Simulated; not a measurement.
# GaBr− (quartet): SPW92, PBE, r2SCAN, PBE0, B3LYP, wB97M-V over vertical spin and charge gaps, aug-cc-pVDZ, part 2 of 3

Gaussian basis; aug-cc-pVDZ, all electrons in the functionals. Earlier steps stand in the parts before.

## 14. r2SCAN, charge 0, quintet

in.yaml

```yaml
crystal:
  periodic: [false, false, false]
  atoms:
    - {symbol: Ga, position_ang: [0.000000, 0.000000, 0.000000]}
    - {symbol: Br, position_ang: [0.000000, 0.000000, 2.415800]}
basis:
  gaussian: {orbitals: aug-cc-pVDZ}
magnetization: {spin_polarized: true, initial_magnetization: 4}
hamiltonian: {xc: {name: r2SCAN}}
output: {forces: true}
```

Command:

```bash
> dft run in.yaml --threads 1 --pin off --events-out ev --progress --plain --max-ram 2393MiB
```

The program printed (excerpt; [...] marks lines left out):

```text
Functional definition: r2SCAN
  name "r2SCAN"
  cite "Furness, Kaplan, Ning, Perdew & Sun, J. Phys. Chem. Lett. 11, 8208 (2020) doi:10.1021/acs.jpclett.0c02405"
  cite "Furness, Kaplan, Ning, Perdew & Sun, J. Phys. Chem. Lett. 11, 9248 (2020) doi:10.1021/acs.jpclett.0c03077"
  parent r2scan
[...]
877 factors; their error is unknown
[...]
mean field -122415.55151574 eV, -4498.6885419625 hartree, gradient 5.4e-5 eV, S^2 6.005623; 3 other end points of the search recorded, 0 dependent functions left out
[...]
reference -122415.55156493 eV, -4498.6885437701 hartree; 35, 31 occupied and 37, 41 virtual orbitals, 877 factors
Total energy: -122415.55156493 eV, -4498.6885437701 hartree
Atom 0 at     0.000000     0.000000     0.000000 Å, force    -0.000000    -0.000000    -1.289714 eV/Å
Atom 1 at     0.000000     0.000000     2.415800 Å, force     0.000000    -0.000000     1.289714 eV/Å
Dipole moment:    -0.000000    -0.000000     0.694313 e Å
```

It took 21 s on 1 thread of Arm Neoverse N1, shared host.

From the report: ⟨S²⟩ of the determinant 6.006 (pure quintet: 6.00).

From charge -1, quartet: +564.8 kJ/mol.

## 15. PBE0, charge -1, quartet

in.yaml

```yaml
crystal:
  periodic: [false, false, false]
  atoms:
    - {symbol: Ga, position_ang: [0.000000, 0.000000, 0.000000]}
    - {symbol: Br, position_ang: [0.000000, 0.000000, 2.415800]}
basis:
  gaussian: {orbitals: aug-cc-pVDZ}
total_charge: -1
magnetization: {spin_polarized: true, initial_magnetization: 3}
hamiltonian: {xc: {name: PBE0}}
output: {orbitals: {seedname: orbitals}}
```

Launched as before.

The program printed (excerpt; [...] marks lines left out):

```text
Functional definition: PBE0
  name "PBE0"
  cite "Adamo & Barone, J. Chem. Phys. 110, 6158 (1999) doi:10.1063/1.478522"
  cite "Perdew, Burke & Ernzerhof, Phys. Rev. Lett. 77, 3865 (1996) doi:10.1103/PhysRevLett.77.3865"
  parent pbe
[...]
803 factors; integrals over basis functions are off by at most 8.3e-4 eV
[...]
mean field -122407.12776047 eV, -4498.3789746660 hartree, gradient 5.5e-6 eV, S^2 3.752583; 3 other end points of the search recorded, 0 dependent functions left out
reference -122407.12779565 eV, -4498.3789759588 hartree; 35, 32 occupied and 37, 40 virtual orbitals, 803 factors
Total energy: -122407.12779565 eV, -4498.3789759588 hartree
```

It took 16 s on 1 thread of Arm Neoverse N1, shared host; peak memory 0.25 GiB.

From the report: ⟨S²⟩ of the determinant 3.753 (pure quartet: 3.75).

## 16. PBE0, charge -1, doublet

in.yaml, as its differences from that of step 15:

```diff
@@ -8,3 +8,3 @@
 total_charge: -1
-magnetization: {spin_polarized: true, initial_magnetization: 3}
+magnetization: {spin_polarized: true, initial_magnetization: 1}
 hamiltonian: {xc: {name: PBE0}}
```

Same command.

The program printed (excerpt; [...] marks lines left out):

```text
Functional definition: PBE0
  name "PBE0"
  cite "Adamo & Barone, J. Chem. Phys. 110, 6158 (1999) doi:10.1063/1.478522"
  cite "Perdew, Burke & Ernzerhof, Phys. Rev. Lett. 77, 3865 (1996) doi:10.1103/PhysRevLett.77.3865"
  parent pbe
[...]
803 factors; integrals over basis functions are off by at most 8.3e-4 eV
[...]
mean field -122409.93770498 eV, -4498.4822382221 hartree, gradient 4.0e-5 eV, S^2 0.753471; 8 other end points of the search recorded, 0 dependent functions left out
reference -122409.93773782 eV, -4498.4822394292 hartree; 34, 33 occupied and 38, 39 virtual orbitals, 803 factors
Total energy: -122409.93773782 eV, -4498.4822394292 hartree
```

It took 23 s on 1 thread of Arm Neoverse N1, shared host; peak memory 0.25 GiB.

From the report: ⟨S²⟩ of the determinant 0.753 (pure doublet: 0.75).

From charge -1, quartet: -271.1 kJ/mol.

## 17. PBE0, charge -1, sextet

in.yaml, as its differences from that of step 16:

```diff
@@ -8,4 +8,4 @@
 total_charge: -1
-magnetization: {spin_polarized: true, initial_magnetization: 1}
+magnetization: {spin_polarized: true, initial_magnetization: 5}
 hamiltonian: {xc: {name: PBE0}}
-output: {orbitals: {seedname: orbitals}}
+output: {forces: true, orbitals: {seedname: orbitals}}
```

Launched as before.

The program printed (excerpt; [...] marks lines left out):

```text
Functional definition: PBE0
  name "PBE0"
  cite "Adamo & Barone, J. Chem. Phys. 110, 6158 (1999) doi:10.1063/1.478522"
  cite "Perdew, Burke & Ernzerhof, Phys. Rev. Lett. 77, 3865 (1996) doi:10.1103/PhysRevLett.77.3865"
  parent pbe
[...]
803 factors; integrals over basis functions are off by at most 8.3e-4 eV
[...]
mean field -122401.16801469 eV, -4498.1599580484 hartree, gradient 5.1e-5 eV, S^2 8.753410; 14 other end points of the search recorded, 0 dependent functions left out
[...]
reference -122401.16803966 eV, -4498.1599589659 hartree; 36, 31 occupied and 36, 41 virtual orbitals, 803 factors
Total energy: -122401.16803966 eV, -4498.1599589659 hartree
Atom 0 at     0.000000     0.000000     0.000000 Å, force    -0.000000    -0.000000    -1.830500 eV/Å
Atom 1 at     0.000000     0.000000     2.415800 Å, force    -0.000000     0.000000     1.830500 eV/Å
Dipole moment:    -0.000000    -0.000000     0.359569 e Å
```

It took 54 s on 1 thread of Arm Neoverse N1, shared host; peak memory 0.26 GiB.

From the report: ⟨S²⟩ of the determinant 8.753 (pure sextet: 8.75).

From charge -1, quartet: +575.0 kJ/mol.

## 18. PBE0, charge 0, triplet

in.yaml

```yaml
crystal:
  periodic: [false, false, false]
  atoms:
    - {symbol: Ga, position_ang: [0.000000, 0.000000, 0.000000]}
    - {symbol: Br, position_ang: [0.000000, 0.000000, 2.415800]}
basis:
  gaussian: {orbitals: aug-cc-pVDZ}
magnetization: {spin_polarized: true, initial_magnetization: 2}
hamiltonian: {xc: {name: PBE0}}
output: {orbitals: {seedname: orbitals}}
```

Same command.

The program printed (excerpt; [...] marks lines left out):

```text
Functional definition: PBE0
  name "PBE0"
  cite "Adamo & Barone, J. Chem. Phys. 110, 6158 (1999) doi:10.1063/1.478522"
  cite "Perdew, Burke & Ernzerhof, Phys. Rev. Lett. 77, 3865 (1996) doi:10.1103/PhysRevLett.77.3865"
  parent pbe
[...]
803 factors; integrals over basis functions are off by at most 8.3e-4 eV
[...]
mean field -122406.25238488 eV, -4498.3468052065 hartree, gradient 1.1e-5 eV, S^2 2.004895; 2 other end points of the search recorded, 0 dependent functions left out
reference -122406.25243140 eV, -4498.3468069160 hartree; 34, 32 occupied and 38, 40 virtual orbitals, 803 factors
Total energy: -122406.25243140 eV, -4498.3468069160 hartree
```

Run time: 13 s. Hardware: 1 thread of Arm Neoverse N1, shared host.

From the report: ⟨S²⟩ of the determinant 2.005 (pure triplet: 2.00).

From charge -1, quartet: +84.5 kJ/mol.

## 19. PBE0, charge 0, quintet

in.yaml

```yaml
crystal:
  periodic: [false, false, false]
  atoms:
    - {symbol: Ga, position_ang: [0.000000, 0.000000, 0.000000]}
    - {symbol: Br, position_ang: [0.000000, 0.000000, 2.415800]}
basis:
  gaussian: {orbitals: aug-cc-pVDZ}
magnetization: {spin_polarized: true, initial_magnetization: 4}
hamiltonian: {xc: {name: PBE0}}
output: {forces: true, orbitals: {seedname: orbitals}}
```

Launched as before.

The program printed (excerpt; [...] marks lines left out):

```text
Functional definition: PBE0
  name "PBE0"
  cite "Adamo & Barone, J. Chem. Phys. 110, 6158 (1999) doi:10.1063/1.478522"
  cite "Perdew, Burke & Ernzerhof, Phys. Rev. Lett. 77, 3865 (1996) doi:10.1103/PhysRevLett.77.3865"
  parent pbe
[...]
803 factors; integrals over basis functions are off by at most 8.3e-4 eV
[...]
mean field -122401.31795229 eV, -4498.1654681534 hartree, gradient 5.6e-5 eV, S^2 6.003440; 1 other end points of the search recorded, 0 dependent functions left out
[...]
reference -122401.31801308 eV, -4498.1654703874 hartree; 35, 31 occupied and 37, 41 virtual orbitals, 803 factors
Total energy: -122401.31801308 eV, -4498.1654703874 hartree
Atom 0 at     0.000000     0.000000     0.000000 Å, force     0.000000    -0.000000    -1.303474 eV/Å
Atom 1 at     0.000000     0.000000     2.415800 Å, force    -0.000000    -0.000000     1.303474 eV/Å
Dipole moment:    -0.000000    -0.000000     0.691020 e Å
```

Run time: 10 s. Hardware: 1 thread of Arm Neoverse N1, shared host.

From the report: ⟨S²⟩ of the determinant 6.003 (pure quintet: 6.00).

From charge -1, quartet: +560.6 kJ/mol.

Orbitals, density, ELF and potential are computed afterwards from the orbital file.

Frontier orbitals at PBE0/aug-cc-pVDZ (alpha spin), with the share of their density that lies nearest to each atom:

| orbital | energy (eV) | lies on |
| --- | --- | --- |
| HOMO-1 | -4.12 | Ga1 92 %; Br2 8 % |
| HOMO | -3.96 | Ga1 92 %; Br2 8 % |
| LUMO | -0.87 | Ga1 59 %; Br2 41 % |

ELF in a plane through or near 2 of the atoms.

Ten even steps from ' ' (0.00) to '@' (0.89):
```
        ..::----======--..                              
        ..--++++******==::            ....              
      ..::==**##%%%%##++--..    ..::--==----::          
      ..--**##%%%%%%%%**--......--++**##****==::        
      ..==**##%%%%%%##**==....::++##%%%%####++--..      
      ..==********++++++--::::++%%@@@@@@@@%%##++::      
      ..--==------::::::::::==%%@@@@@@@@@@@@%%**--..    
      ..::::::....::::....--**@@##++==##@@@@@@##==..    
        ........++####==..--##%%--====--##%%@@##==::    
          ....::##==****..--%%**::##**==++##@@##==::    
          ....--##--++**..--%%**::##**==++##@@##==::    
        ......::++####==..--##%%--++++--##%%@@##==::    
      ..::::::::::--::....--**%%##====##@@@@@@##==..    
      ..--====----::::::::::==%%@@@@@@@@@@@@%%**--..    
      ..==********++++++--::::++%%@@@@@@@@%%##++::      
      ..==**%%%%%%%%##**==....::++##%%%%####++--..      
      ..--**##%%%%%%%%**--......--++**##****==::        
      ..::==**##%%%%##++--..    ..::--==----::          
        ..--++++******==::            ....              
          ::----======--..                              
```
The map spans 7.6 Å across and 5.2 Å up, centred on the molecule. Atoms in the plane (x, y in Å): Ga1 (-1.2, 0.0), Br2 (1.2, 0.0).

On the surface of density 0.002 e/bohr³ the electrostatic potential runs from -0.78 V near Ga1 to 2.43 V near Br2.

The spin density lies nearest to Ga1 68 %; Br2 32 %.

## 20. B3LYP, charge -1, quartet

in.yaml

```yaml
crystal:
  periodic: [false, false, false]
  atoms:
    - {symbol: Ga, position_ang: [0.000000, 0.000000, 0.000000]}
    - {symbol: Br, position_ang: [0.000000, 0.000000, 2.415800]}
basis:
  gaussian: {orbitals: aug-cc-pVDZ}
total_charge: -1
magnetization: {spin_polarized: true, initial_magnetization: 3}
hamiltonian: {xc: {name: B3LYP}}
```

Launched as before.

The program printed (excerpt; [...] marks lines left out):

```text
Functional definition: B3LYP
  name "B3LYP"
  cite "Stephens, Devlin, Chabalowski & Frisch, J. Phys. Chem. 98, 11623 (1994) doi:10.1021/j100096a001"
  cite "Becke, Phys. Rev. A 38, 3098 (1988) doi:10.1103/PhysRevA.38.3098"
  cite "Lee, Yang & Parr, Phys. Rev. B 37, 785 (1988) doi:10.1103/PhysRevB.37.785"
  cite "Vosko, Wilk & Nusair, Can. J. Phys. 58, 1200 (1980) doi:10.1139/p80-159"
[...]
803 factors; integrals over basis functions are off by at most 8.3e-4 eV
[...]
mean field -122424.06292633 eV, -4499.0013305323 hartree, gradient 4.6e-5 eV, S^2 3.752365; 8 other end points of the search recorded, 0 dependent functions left out
reference -122424.06309750 eV, -4499.0013368228 hartree; 35, 32 occupied and 37, 40 virtual orbitals, 803 factors
Total energy: -122424.06309750 eV, -4499.0013368228 hartree
```

Wall time 28 s (1 thread of Arm Neoverse N1, shared host); peak memory 0.25 GiB.

From the report: ⟨S²⟩ of the determinant 3.752 (pure quartet: 3.75).

## 21. B3LYP, charge -1, doublet

in.yaml, as its differences from that of step 20:

```diff
@@ -8,3 +8,3 @@
 total_charge: -1
-magnetization: {spin_polarized: true, initial_magnetization: 3}
+magnetization: {spin_polarized: true, initial_magnetization: 1}
 hamiltonian: {xc: {name: B3LYP}}
```

Same command.

The program printed (excerpt; [...] marks lines left out):

```text
Functional definition: B3LYP
  name "B3LYP"
  cite "Stephens, Devlin, Chabalowski & Frisch, J. Phys. Chem. 98, 11623 (1994) doi:10.1021/j100096a001"
  cite "Becke, Phys. Rev. A 38, 3098 (1988) doi:10.1103/PhysRevA.38.3098"
  cite "Lee, Yang & Parr, Phys. Rev. B 37, 785 (1988) doi:10.1103/PhysRevB.37.785"
  cite "Vosko, Wilk & Nusair, Can. J. Phys. 58, 1200 (1980) doi:10.1139/p80-159"
[...]
803 factors; integrals over basis functions are off by at most 8.3e-4 eV
[...]
mean field -122427.18569172 eV, -4499.1160900438 hartree, gradient 2.7e-5 eV, S^2 0.751969; 8 other end points of the search recorded, 0 dependent functions left out
reference -122427.18587300 eV, -4499.1160967058 hartree; 34, 33 occupied and 38, 39 virtual orbitals, 803 factors
Total energy: -122427.18587300 eV, -4499.1160967058 hartree
```

Wall time 22 s (1 thread of Arm Neoverse N1, shared host); peak memory 0.25 GiB.

From the report: ⟨S²⟩ of the determinant 0.752 (pure doublet: 0.75).

From charge -1, quartet: -301.3 kJ/mol.

## 22. B3LYP, charge -1, sextet

in.yaml, as its differences from that of step 21:

```diff
@@ -8,3 +8,3 @@
 total_charge: -1
-magnetization: {spin_polarized: true, initial_magnetization: 1}
+magnetization: {spin_polarized: true, initial_magnetization: 5}
 hamiltonian: {xc: {name: B3LYP}}
```

Same command.

The program printed (excerpt; [...] marks lines left out):

```text
Functional definition: B3LYP
  name "B3LYP"
  cite "Stephens, Devlin, Chabalowski & Frisch, J. Phys. Chem. 98, 11623 (1994) doi:10.1021/j100096a001"
  cite "Becke, Phys. Rev. A 38, 3098 (1988) doi:10.1103/PhysRevA.38.3098"
  cite "Lee, Yang & Parr, Phys. Rev. B 37, 785 (1988) doi:10.1103/PhysRevB.37.785"
  cite "Vosko, Wilk & Nusair, Can. J. Phys. 58, 1200 (1980) doi:10.1139/p80-159"
[...]
803 factors; integrals over basis functions are off by at most 8.3e-4 eV
[...]
mean field -122417.96911829 eV, -4498.7773872176 hartree, gradient 1.9e-5 eV, S^2 8.752469; 16 other end points of the search recorded, 0 dependent functions left out
reference -122417.96926919 eV, -4498.7773927629 hartree; 36, 31 occupied and 36, 41 virtual orbitals, 803 factors
Total energy: -122417.96926919 eV, -4498.7773927629 hartree
```

Wall time 64 s (1 thread of Arm Neoverse N1, shared host); peak memory 0.26 GiB.

From the report: ⟨S²⟩ of the determinant 8.752 (pure sextet: 8.75).

From charge -1, quartet: +588.0 kJ/mol.

## 23. B3LYP, charge 0, triplet

in.yaml, as its differences from that of step 22:

```diff
@@ -7,4 +7,3 @@
   gaussian: {orbitals: aug-cc-pVDZ}
-total_charge: -1
-magnetization: {spin_polarized: true, initial_magnetization: 5}
+magnetization: {spin_polarized: true, initial_magnetization: 2}
 hamiltonian: {xc: {name: B3LYP}}
```

Same command.

The program printed (excerpt; [...] marks lines left out):

```text
Functional definition: B3LYP
  name "B3LYP"
  cite "Stephens, Devlin, Chabalowski & Frisch, J. Phys. Chem. 98, 11623 (1994) doi:10.1021/j100096a001"
  cite "Becke, Phys. Rev. A 38, 3098 (1988) doi:10.1103/PhysRevA.38.3098"
  cite "Lee, Yang & Parr, Phys. Rev. B 37, 785 (1988) doi:10.1103/PhysRevB.37.785"
  cite "Vosko, Wilk & Nusair, Can. J. Phys. 58, 1200 (1980) doi:10.1139/p80-159"
[...]
803 factors; integrals over basis functions are off by at most 8.3e-4 eV
[...]
mean field -122423.30195485 eV, -4498.9733653461 hartree, gradient 3.6e-5 eV, S^2 2.003784; 3 other end points of the search recorded, 0 dependent functions left out
reference -122423.30218749 eV, -4498.9733738955 hartree; 34, 32 occupied and 38, 40 virtual orbitals, 803 factors
Total energy: -122423.30218749 eV, -4498.9733738955 hartree
```

Run time: 11 s. Hardware: 1 thread of Arm Neoverse N1, shared host.

From the report: ⟨S²⟩ of the determinant 2.004 (pure triplet: 2.00).

From charge -1, quartet: +73.4 kJ/mol.

(Part 2 of 3 ends here.)
